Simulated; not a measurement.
# LaMg3: pressure against volume, part 2 of 2

How stiff is LaMg3, and at what volume does the pressure vanish? The cell is scaled evenly, atoms carried along, and solved with LAPW, PAW and all-electron datasets made for the crystal.

DFT LDA; a database cell (COD). «Crystal datasets» are all-electron PAW datasets made for this crystal.

### Step 9. Volume × 1.02, PAW

input.yaml reads:

```yaml
crystal:
  lattice:
    - [0.0, 3.7713119814, 3.7713119814]
    - [3.7713119814, 0.0, 3.7713119814]
    - [3.7713119814, 3.7713119814, 0.0]
  atoms:
    - { symbol: La, position: [0.0, 0.0, 0.0] }
    - { symbol: Mg, position: [0.5, 0.5, 0.5] }
    - { symbol: Mg, position: [0.25, 0.25, 0.25] }
    - { symbol: Mg, position: [0.75, 0.75, 0.75] }
kpoints:
  mp_grid: { grid: [9, 9, 9] }
scf:
  occupations: { method: fermi_dirac, width: 0.03 }
hamiltonian:
  xc: lda
  pseudopotentials: { kind: paw }
output:
  forces: true
  stress: true
  eigenvalues: true
  efg: { contact_densities: true }
```

Command:

```console
$ dft run input.yaml --threads 1 --pin off --max-ram 4096MiB --backend cpu --events-out ev --progress --plain --runs-dir out
```

Standard output (excerpt; [...] marks lines left out):

```text
La: output.efg is read without spin–orbit coupling, which moves field gradients at and beside such atoms by some per cent and up to a factor of two; PAW files take it under magnetization.noncollinear and magnetization.spin_orbit
[...]
Pseudopotentials: kind: paw
Pseudopotential: La, paw, valence charge 11, recommended cutoff 420 eV (normal)
Pseudopotential: Mg, paw, valence charge 10, recommended cutoff 420 eV (normal)
Functional definition: SPW92
[...]
Crystal: 4 atoms, lattice volume = 107.277 Å³
Basis set: ecut = 420 eV, 2085 PW (Γ)
Bands: 25, of which v1, the nominal top of the filled ones, is band 21 counted from 1 (20 counted from 0)
Symmetry: 48 space group operations
Space group: Fm-3m (ITA 225), of the structure as read, at distance tolerance 4.8e-5 Å
k-points: 35 of 729
[...]
--- Stress (GPa, compression-positive) ---
       -3.006820      -0.000000      -0.000000
       -0.000000      -3.006820       0.000000
        0.000000       0.000000      -3.006820
  P = ⅓ Tr σ = -3.0068 GPa (-30.068 kbar)
--- PAW observables at the nuclei: V_zz in 10²¹ V/m², potentials from the cell's mean, atoms counted from 1 ---
  atom   1  La V_zz =    +0.000000   η = 0.0000   by run symmetry: forbidden
            electrostatic potential = -9870.227241 V   contact ρ = 2238438.235601 e/Å³
  atom   2  Mg V_zz =    -0.000000   η = 0.0000   by run symmetry: forbidden
            electrostatic potential = -1100.782922 V   contact ρ = 7717.038705 e/Å³
  atom   3  Mg V_zz =    +0.000000   η = 0.0000   by run symmetry: forbidden
            electrostatic potential = -1100.965318 V   contact ρ = 7719.522715 e/Å³
  atom   4  Mg V_zz =    +0.000000   η = 0.0000   by run symmetry: forbidden
            electrostatic potential = -1100.965318 V   contact ρ = 7719.522715 e/Å³
--- Band table (eV; the first three rows and the last of 35) ---
[... band rows left out ...]
[...]
```

Wall time 8.5 s (1 thread of AMD EPYC 7R43 (Zen 3), shared host); peak memory 0.49 GiB.

This run gives: pressure -3.01 GPa; no gap.

### Step 10. Volume × 1.02, crystal datasets

Edit input.yaml of step 9 so:

```diff
@@ -16,3 +16,3 @@
   xc: lda
-  pseudopotentials: { kind: paw }
+  pseudopotentials: { kind: all_electron, datasets: crystal }
 output:
```

Command:

```console
$ dft run input.yaml --threads 1 --pin off --max-ram 4096MiB --backend cpu --events-out ev --progress --plain --runs-dir out
```

Standard output (excerpt; [...] marks lines left out):

```text
[...]
band count auto-derived: 21 (N_el = 17.0; filled up to band 9; 13 by the electrons, moments and atoms)
La: output.efg is read without spin–orbit coupling, which moves field gradients at and beside such atoms by some per cent and up to a factor of two; PAW files take it under magnetization.noncollinear and magnetization.spin_orbit
[...]
[... 4 set-up lines as earlier in the session ...]
[...]
Crystal: 4 atoms, lattice volume = 107.277 Å³
Basis set: ecut = 240 eV, 893 PW (Γ)
Bands: 21, of which v1, the nominal top of the filled ones, is band 9 counted from 1 (8 counted from 0)
[... 1 set-up line as earlier in the session ...]
[...]
  P = ⅓ Tr σ = -2.9868 GPa (-29.868 kbar)
--- PAW observables at the nuclei: V_zz in 10²¹ V/m², potentials from the cell's mean, atoms counted from 1 ---
  atom   1  La V_zz =    -0.000000   η = 0.0000   by run symmetry: forbidden
            electrostatic potential = -9865.443501 V   contact ρ = 2237951.426355 e/Å³
  atom   2  Mg V_zz =    +0.000000   η = 0.0000   by run symmetry: forbidden
            electrostatic potential = -1098.836767 V   contact ρ = 7721.317159 e/Å³
  atom   3  Mg V_zz =    -0.000000   η = 0.0000   by run symmetry: forbidden
            electrostatic potential = -1099.007522 V   contact ρ = 7723.796901 e/Å³
  atom   4  Mg V_zz =    -0.000000   η = 0.0000   by run symmetry: forbidden
            electrostatic potential = -1099.007522 V   contact ρ = 7723.796901 e/Å³
--- Band table (eV; the first three rows and the last of 35) ---
  k-point 0: bands = ["-25.0373", "-8.7027", "-8.7027", "-8.7027", "2.2446", "7.1528", "7.1528", "7.1528", "8.6462", "8.7370", "8.7370", "9.0243", "9.0243", "9.0243", "9.5660", "9.5660", "9.5660", "10.6637", "10.6637"]
[...]
```

Wall time 19 s (1 thread of AMD EPYC 7R43 (Zen 3), shared host); peak memory 0.57 GiB.

Result: pressure -2.99 GPa; no gap.

### Step 11. Volume × 1.06, LAPW

input.yaml reads:

```yaml
crystal:
  lattice:
    - [0.0, 3.8199794392, 3.8199794392]
    - [3.8199794392, 0.0, 3.8199794392]
    - [3.8199794392, 3.8199794392, 0.0]
  atoms:
    - { symbol: La, position: [0.0, 0.0, 0.0] }
    - { symbol: Mg, position: [0.5, 0.5, 0.5] }
    - { symbol: Mg, position: [0.25, 0.25, 0.25] }
    - { symbol: Mg, position: [0.75, 0.75, 0.75] }
kpoints:
  mp_grid: { grid: [9, 9, 9] }
  band_path:
    path:
      - [0.0, 0.0, 0.0]
      - [0.5, 0.0, 0.5]
      - [0.625, 0.25, 0.625]
      - [0.375, 0.375, 0.75]
      - [0.0, 0.0, 0.0]
      - [0.5, 0.5, 0.5]
      - [0.5, 0.25, 0.75]
      - [0.5, 0.0, 0.5]
    npoints: 5
scf:
  occupations: { method: fermi_dirac, width: 0.03 }
hamiltonian:
  xc: lda
  pseudopotentials: { kind: all_electron, lapw: { basis_error: 0.0005 } }
output:
  forces: true
  stress: true
  eigenvalues: true
```

Command:

```console
$ dft run input.yaml --threads 1 --pin off --max-ram 4096MiB --backend cpu --events-out ev --progress --plain --runs-dir out
```

Standard output (excerpt; [...] marks lines left out):

```text
LAPW: plane waves up to 6.059 Å⁻¹, error target 5.0e-4 eV per atom; small_component_spin mean_spin; Mg in spheres of 1.505 Å, 10 of its electrons in bands, Dirac shells []; La in spheres of 1.803 Å, 27 of its electrons in bands, Dirac shells []
[...]
[... 4 set-up lines as earlier in the session ...]
[...]
Crystal: 4 atoms, lattice volume = 111.484 Å³
Basis set: ecut = 139.86094871940062 eV, 411 PW (Γ), exchange–correlation at level 2
Bands: 35, of which v1, the nominal top of the filled ones, is band 29 counted from 1 (28 counted from 0)
[... 2 set-up lines as earlier in the session ...]
k-points: 35 of 729
[...]
SCF iter  10: F=-247222.486613 eV  HF=-247222.486613 eV  |F-HF|=1.84e-8  |Δ(HF+E_count)|=   4.75e-8  Δρ=2.58e-6  dr2=1.89e-8  ethr=1.11e-10  ⟨swp⟩=2.9  Hψ=3818  notcnv=0
[...]
NSCF: frozen V_eff on 36 k-points
SCF converged after 10 iterations
Free energy (F): -247222.486613 eV
[...]
E sigma→0 (E₀):  -247222.481676 eV
Entropy (-TS):   -0.009874 eV (-2.469 meV/atom)
Fermi energy:    7.559534 eV
[...]
--- Forces (eV/Å), atoms counted from 1 ---
  atom   1  La     0.00000000    -0.00000000     0.00000000
  atom   2  Mg    -0.00000000    -0.00000000     0.00000000
  atom   3  Mg     0.00000000     0.00000000     0.00000000
  atom   4  Mg    -0.00000000     0.00000000    -0.00000000
[...]
--- Stress (GPa, compression-positive) ---
       -4.050768       0.000000      -0.000000
        0.000000      -4.050768       0.000000
       -0.000000       0.000000      -4.050768
  P = ⅓ Tr σ = -4.0508 GPa (-40.508 kbar)
--- Band table (eV; the first three rows and the last of 35) ---
[...]
```

Wall time 32 s (1 thread of AMD EPYC 7R43 (Zen 3), shared host); peak memory 0.4 GiB.

Result: pressure -4.05 GPa; no gap.

### Step 12. Volume × 1.06, PAW

input.yaml reads:

```yaml
crystal:
  lattice:
    - [0.0, 3.8199794392, 3.8199794392]
    - [3.8199794392, 0.0, 3.8199794392]
    - [3.8199794392, 3.8199794392, 0.0]
  atoms:
    - { symbol: La, position: [0.0, 0.0, 0.0] }
    - { symbol: Mg, position: [0.5, 0.5, 0.5] }
    - { symbol: Mg, position: [0.25, 0.25, 0.25] }
    - { symbol: Mg, position: [0.75, 0.75, 0.75] }
kpoints:
  mp_grid: { grid: [9, 9, 9] }
scf:
  occupations: { method: fermi_dirac, width: 0.03 }
hamiltonian:
  xc: lda
  pseudopotentials: { kind: paw }
output:
  forces: true
  stress: true
  eigenvalues: true
  efg: { contact_densities: true }
```

Command:

```console
$ dft run input.yaml --threads 1 --pin off --max-ram 4096MiB --backend cpu --events-out ev --progress --plain --runs-dir out
```

Standard output (excerpt; [...] marks lines left out):

```text
La: output.efg is read without spin–orbit coupling, which moves field gradients at and beside such atoms by some per cent and up to a factor of two; PAW files take it under magnetization.noncollinear and magnetization.spin_orbit
[...]
[... 4 set-up lines as earlier in the session ...]
[...]
Crystal: 4 atoms, lattice volume = 111.484 Å³
Basis set: ecut = 420 eV, 2109 PW (Γ)
Bands: 25, of which v1, the nominal top of the filled ones, is band 21 counted from 1 (20 counted from 0)
[... 2 set-up lines as earlier in the session ...]
k-points: 35 of 729
[...]
--- Stress (GPa, compression-positive) ---
       -4.071207       0.000000       0.000000
        0.000000      -4.071207       0.000000
       -0.000000      -0.000000      -4.071207
  P = ⅓ Tr σ = -4.0712 GPa (-40.712 kbar)
--- PAW observables at the nuclei: V_zz in 10²¹ V/m², potentials from the cell's mean, atoms counted from 1 ---
  atom   1  La V_zz =    -0.000000   η = 0.0000   by run symmetry: forbidden
            electrostatic potential = -9869.726352 V   contact ρ = 2238438.336544 e/Å³
  atom   2  Mg V_zz =    +0.000000   η = 0.0000   by run symmetry: forbidden
            electrostatic potential = -1100.286566 V   contact ρ = 7717.010542 e/Å³
  atom   3  Mg V_zz =    +0.000000   η = 0.0000   by run symmetry: forbidden
            electrostatic potential = -1100.502723 V   contact ρ = 7719.435102 e/Å³
  atom   4  Mg V_zz =    +0.000000   η = 0.0000   by run symmetry: forbidden
            electrostatic potential = -1100.502723 V   contact ρ = 7719.435102 e/Å³
--- Band table (eV; the first three rows and the last of 35) ---
[... band rows left out ...]
[...]
```

Wall time 8.7 s (1 thread of AMD EPYC 7R43 (Zen 3), shared host); peak memory 0.49 GiB.

This run gives: pressure -4.07 GPa; no gap.

### Step 13. Volume × 1.06, crystal datasets

Edit input.yaml of step 12 so:

```diff
@@ -16,3 +16,3 @@
   xc: lda
-  pseudopotentials: { kind: paw }
+  pseudopotentials: { kind: all_electron, datasets: crystal }
 output:
```

Command:

```console
$ dft run input.yaml --threads 1 --pin off --max-ram 4096MiB --backend cpu --events-out ev --progress --plain --runs-dir out
```

Standard output (excerpt; [...] marks lines left out):

```text
[...]
band count auto-derived: 21 (N_el = 17.0; filled up to band 9; 13 by the electrons, moments and atoms)
La: output.efg is read without spin–orbit coupling, which moves field gradients at and beside such atoms by some per cent and up to a factor of two; PAW files take it under magnetization.noncollinear and magnetization.spin_orbit
[...]
[... 4 set-up lines as earlier in the session ...]
[...]
Crystal: 4 atoms, lattice volume = 111.484 Å³
Basis set: ecut = 240 eV, 941 PW (Γ)
Bands: 21, of which v1, the nominal top of the filled ones, is band 9 counted from 1 (8 counted from 0)
[... 1 set-up line as earlier in the session ...]
[...]
  P = ⅓ Tr σ = -4.0534 GPa (-40.534 kbar)
--- PAW observables at the nuclei: V_zz in 10²¹ V/m², potentials from the cell's mean, atoms counted from 1 ---
  atom   1  La V_zz =    +0.000000   η = 0.0000   by run symmetry: forbidden
            electrostatic potential = -9864.947450 V   contact ρ = 2237951.467044 e/Å³
  atom   2  Mg V_zz =    -0.000000   η = 0.0000   by run symmetry: forbidden
            electrostatic potential = -1098.343480 V   contact ρ = 7721.289747 e/Å³
  atom   3  Mg V_zz =    +0.000000   η = 0.0000   by run symmetry: forbidden
            electrostatic potential = -1098.548040 V   contact ρ = 7723.709986 e/Å³
  atom   4  Mg V_zz =    +0.000000   η = 0.0000   by run symmetry: forbidden
            electrostatic potential = -1098.548040 V   contact ρ = 7723.709986 e/Å³
--- Band table (eV; the first three rows and the last of 35) ---
  k-point 0: bands = ["-25.5100", "-9.1584", "-9.1584", "-9.1584", "1.9626", "6.8109", "6.8109", "6.8109", "8.1888", "8.3613", "8.3613", "8.5967", "8.5967", "8.5967", "9.0847", "9.0847", "9.0847", "10.1728", "10.1728"]
[...]
```

It took 17 s on 1 thread of AMD EPYC 7R43 (Zen 3), shared host; peak memory 0.57 GiB.

This run gives: pressure -4.05 GPa; no gap.

### Step 14. All volumes together

| method | volume (Å³/atom) | F above the lowest (meV/atom) | pressure (GPa) |
| --- | --- | --- | --- |
| LAPW | 25.242 | 0.0 | -0.93 |
| LAPW | 26.030 | 7.3 | -2.03 |
| LAPW | 26.819 | 19.8 | -2.98 |
| LAPW | 27.871 | 43.0 | -4.05 |
| PAW | 25.242 | 0.0 | -0.95 |
| PAW | 26.030 | 7.5 | -2.06 |
| PAW | 26.819 | 20.0 | -3.01 |
| PAW | 27.871 | 43.3 | -4.07 |
| crystal datasets | 25.242 | – | -0.93 |
| crystal datasets | 26.030 | – | -2.03 |
| crystal datasets | 26.819 | – | -2.99 |
| crystal datasets | 27.871 | – | -4.05 |

### Step 15. Results

The summary covers parts 1 to 2.

```
                        quantity      value
pressure at 25.24 Å³/atom (LAPW)  -0.93 GPa
pressure at 27.87 Å³/atom (LAPW)  -4.05 GPa
```

In words: Over this range the mean stiffness −dP/dlnV is 32 GPa by LAPW; the pressure keeps one sign, so equilibrium lies outside the range, at a smaller volume. No thermal or zero-point expansion is included. Spin-orbit coupling is left out, though the cell holds La; in elements this heavy it can shift bands and gaps by tenths of an eV.
